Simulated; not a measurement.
# C₂H₃BCl₂O₂: reading failed and doubtful runs

3 inputs were typed for C₂H₃BCl₂O₂. Each is run as it stands; the log then has to tell whether the result can be used.

The runs use an electronic-structure code, Gaussian basis; the settings change from run to run.

### 1 The relaxed structure

The geometry comes from an earlier relaxation with PBE0-D4 in a triple-zeta def2 set; it is a stationary point, not always the lowest conformer.

SMILES `CC(=O)OB(Cl)Cl`, 10 atoms, charge 0, spin multiplicity 1.

Atoms are counted from 1 here; the program's logs count them from 0.

Bond lengths: C1–C2 1.490 Å, C1–H8 1.092 Å, C1–H9 1.087 Å, C1–H10 1.092 Å, C2–O3 1.188 Å, C2–O4 1.381 Å, O4–B5 1.355 Å, B5–Cl6 1.746 Å, B5–Cl7 1.743 Å. Angles: C2–C1–H8 109.5°, C2–C1–H9 109.8°, C2–C1–H10 109.5°, H8–C1–H9 110.5°, H8–C1–H10 107.2°, H9–C1–H10 110.2°, C1–C2–O3 127.2°, C1–C2–O4 110.8°, O3–C2–O4 122.0°, C2–O4–B5 127.2°, O4–B5–Cl6 117.0°, O4–B5–Cl7 123.0°, Cl6–B5–Cl7 119.9°.

### 2 Attempt 1

Contents of in.yaml:

```yaml
crystal:
  periodic: [false, false, false]
  atoms:
    - {symbol: C, position_ang: [0.153100, -1.622674, 0.397043]}
    - {symbol: C, position_ang: [-0.560167, -0.327729, 0.211242]}
    - {symbol: O, position_ang: [-1.594672, -0.001803, 0.695446]}
    - {symbol: O, position_ang: [0.118937, 0.481794, -0.677743]}
    - {symbol: B, position_ang: [0.228636, 1.832173, -0.636528]}
    - {symbol: Cl, position_ang: [0.722747, 2.632188, -2.107747]}
    - {symbol: Cl, position_ang: [-0.008506, 2.760952, 0.819373]}
    - {symbol: H, position_ang: [0.310147, -2.095393, -0.574268]}
    - {symbol: H, position_ang: [-0.426463, -2.272710, 1.047084]}
    - {symbol: H, position_ang: [1.139241, -1.437996, 0.828998]}
basis:
  gaussian: {orbitals: cc-pVDZ}
magnetization: {spin_polarized: true, initial_magnetization: 2}
hamiltonian: {xc: {name: wB97X-D}}
```

Command:

```sh
$ dft run in.yaml --threads 4 --pin off --events-out ev --progress --plain --max-ram 11315MiB
```

The log of the run:

```text
Error: YAML parse error: error: line 17 column 19: hamiltonian.xc: no functional is named "wB97X-D"; the names, which are not case-sensitive, are SVWN5, SPW92, PBE, PBE0, PBEsol, revPBE, revPBE0, RPBE, rPW86-PBE, HSE06, wPBEh, LC-wPBE, HISS, HF, BLYP, B3LYP, B3LYP5, BHLYP, CAM-B3LYP, r2SCAN, r2SCANh, r2SCAN0, r2SCAN50, B97, wB97, wB97X, wB97X-V, B97M-V, wB97M-V, B2PLYP, B2GP-PLYP, PBE0-DH, PBE-QIDH
  --> <input>:17:19
   |
15 |   gaussian: {orbitals: cc-pVDZ}
16 | magnetization: {spin_polarized: true, initial_magnetization: 2}
17 | hamiltonian: {xc: {name: wB97X-D}}
   |                   ^ hamiltonian.xc: no functional is named "wB97X-D"; the names, which are not case-sensitive, are SVWN5, SPW92, PBE, PBE0, PBEsol, revPBE, revPBE0, RPBE, rPW86-PBE, HSE06, wPBEh, LC-wPBE, HISS, HF, BLYP, B3LYP, B3LYP5, BHLYP, CAM-B3LYP, r2SCAN, r2SCANh, r2SCAN0, r2SCAN50, B97, wB97, wB97X, wB97X-V, B97M-V, wB97M-V, B2PLYP, B2GP-PLYP, PBE0-DH, PBE-QIDH
```

Wall time 0.05 s (4 threads of Arm Neoverse V2, shared host).

**Diagnosis.** Refused before any calculation. The method's name isn't one that the program takes here. It also asks for charge 0 and multiplicity 3, another species or state than the molecule above. To mend it, name a functional that the program knows, and set charge and spin to those of the species named.

### 3 Attempt 2

Contents of in.yaml:

```yaml
crystal:
  periodic: [true, true, true]
  atoms:
    - {symbol: C, position_ang: [0.153100, -1.622674, 0.397043]}
    - {symbol: C, position_ang: [-0.560167, -0.327729, 0.211242]}
    - {symbol: O, position_ang: [-1.594672, -0.001803, 0.695446]}
    - {symbol: O, position_ang: [0.118937, 0.481794, -0.677743]}
    - {symbol: B, position_ang: [0.228636, 1.832173, -0.636528]}
    - {symbol: Cl, position_ang: [0.722747, 2.632188, -2.107747]}
    - {symbol: Cl, position_ang: [-0.008506, 2.760952, 0.819373]}
    - {symbol: H, position_ang: [0.310147, -2.095393, -0.574268]}
    - {symbol: H, position_ang: [-0.426463, -2.272710, 1.047084]}
    - {symbol: H, position_ang: [1.139241, -1.437996, 0.828998]}
basis:
  gaussian: {orbitals: aug-cc-pVTZ}
hamiltonian: {xc: {name: r2SCAN0}}
scf: {lower_state_search: off}
output: {forces: true}
```

Same command.

The log of the run:

```text
Error: YAML parse error: error: line 2 column 3: crystal: missing field `lattice` (a structure is typed as `lattice` and `atoms`, a molecule's as `atoms` in Å alone, or read from a run's directory, `checkpoint`)
 --> <input>:2:3
  |
1 | crystal:
2 |   periodic: [true, true, true]
  |   ^ crystal: missing field `lattice` (a structure is typed as `lattice` and `atoms`, a molecule's as `atoms` in Å alone, or read from a run's directory, `checkpoint`)
3 |   atoms:
4 |     - {symbol: C, position_ang: [0.153100, -1.622674, 0.397043]}
  |
```

Run time: 0.05 s. Hardware: 4 threads of Arm Neoverse V2, shared host.

Diagnosis: Refused before any calculation. The molecule is marked periodic without a cell. To mend it, set periodic to false, or give a lattice.

### 4 Attempt 3

Contents of in.yaml:

```yaml
crystal:
  periodic: [false, false, false]
  atoms:
    - {symbol: C, position_ang: [0.250228, -1.906314, 0.157642]}
    - {symbol: C, position_ang: [-0.375356, -0.495921, 0.007275]}
    - {symbol: O, position_ang: [-1.658739, 0.124373, 0.703016]}
    - {symbol: O, position_ang: [-0.145395, 0.538300, -0.673828]}
    - {symbol: B, position_ang: [0.200748, 1.782064, -0.583369]}
    - {symbol: Cl, position_ang: [0.762257, 2.676820, -2.242604]}
    - {symbol: Cl, position_ang: [-0.186862, 2.693157, 0.932699]}
    - {symbol: H, position_ang: [0.117799, -2.116025, -0.577871]}
    - {symbol: H, position_ang: [-0.590112, -2.374262, 1.052871]}
    - {symbol: H, position_ang: [1.168277, -1.442648, 0.990610]}
basis:
  gaussian: {orbitals: def2-mTZVP, final_grid: {core_spheres: 1, valence_spheres: 1, degree: 5}}
hamiltonian: {xc: {name: r2SCAN}}
```

Launched as before.

The log of the run, cut to the lines that bear on the results:

```text
Functional definition: r2SCAN
  name "r2SCAN"
  cite "Furness, Kaplan, Ning, Perdew & Sun, J. Phys. Chem. Lett. 11, 8208 (2020) doi:10.1021/acs.jpclett.0c02405"
  cite "Furness, Kaplan, Ning, Perdew & Sun, J. Phys. Chem. Lett. 11, 9248 (2020) doi:10.1021/acs.jpclett.0c03077"
  parent r2scan
[...]
1436 factors; their error is unknown
[...]
mean field -31912.54116656 eV, -1172.7642567739 hartree, gradient 8.0e-5 eV, S^2 0.000000; 0 other end points of the search recorded, 0 dependent functions left out
reference -31912.54119001 eV, -1172.7642576357 hartree; 35, 35 occupied and 123, 123 virtual orbitals, 1436 factors
Total energy: -31912.54119001 eV, -1172.7642576357 hartree
```

Wall time 2.6 s (4 threads of Arm Neoverse V2, shared host); peak memory 0.35 GiB.

What is wrong: The run converged, but a converged run isn't a right one. The integration grid is far too coarse. Its coordinates are also moved off the relaxed structure (shortest distance 0.78 Å, against 1.09 Å), and have to be restored too. Its energy carries the error of the grid. Fix: drop final_grid and take the default grid.

### 5 Summary

```csv
attempt,level,ended,cause,time
1,wB97X-D/cc-pVDZ,refused,the method's name isn't one that the program takes here,0.05 s
2,r2SCAN0/aug-cc-pVTZ,refused,the molecule is marked periodic without a cell,0.05 s
3,r2SCAN/def2-mTZVP,converged,the integration grid is far too coarse,2.6 s
```

In words: 2 refused, 1 converged. A refusal costs next to no computing time. The dangerous case is the input that converges on a wrong geometry, charge, spin, basis or grid: often only a look at the input shows it.
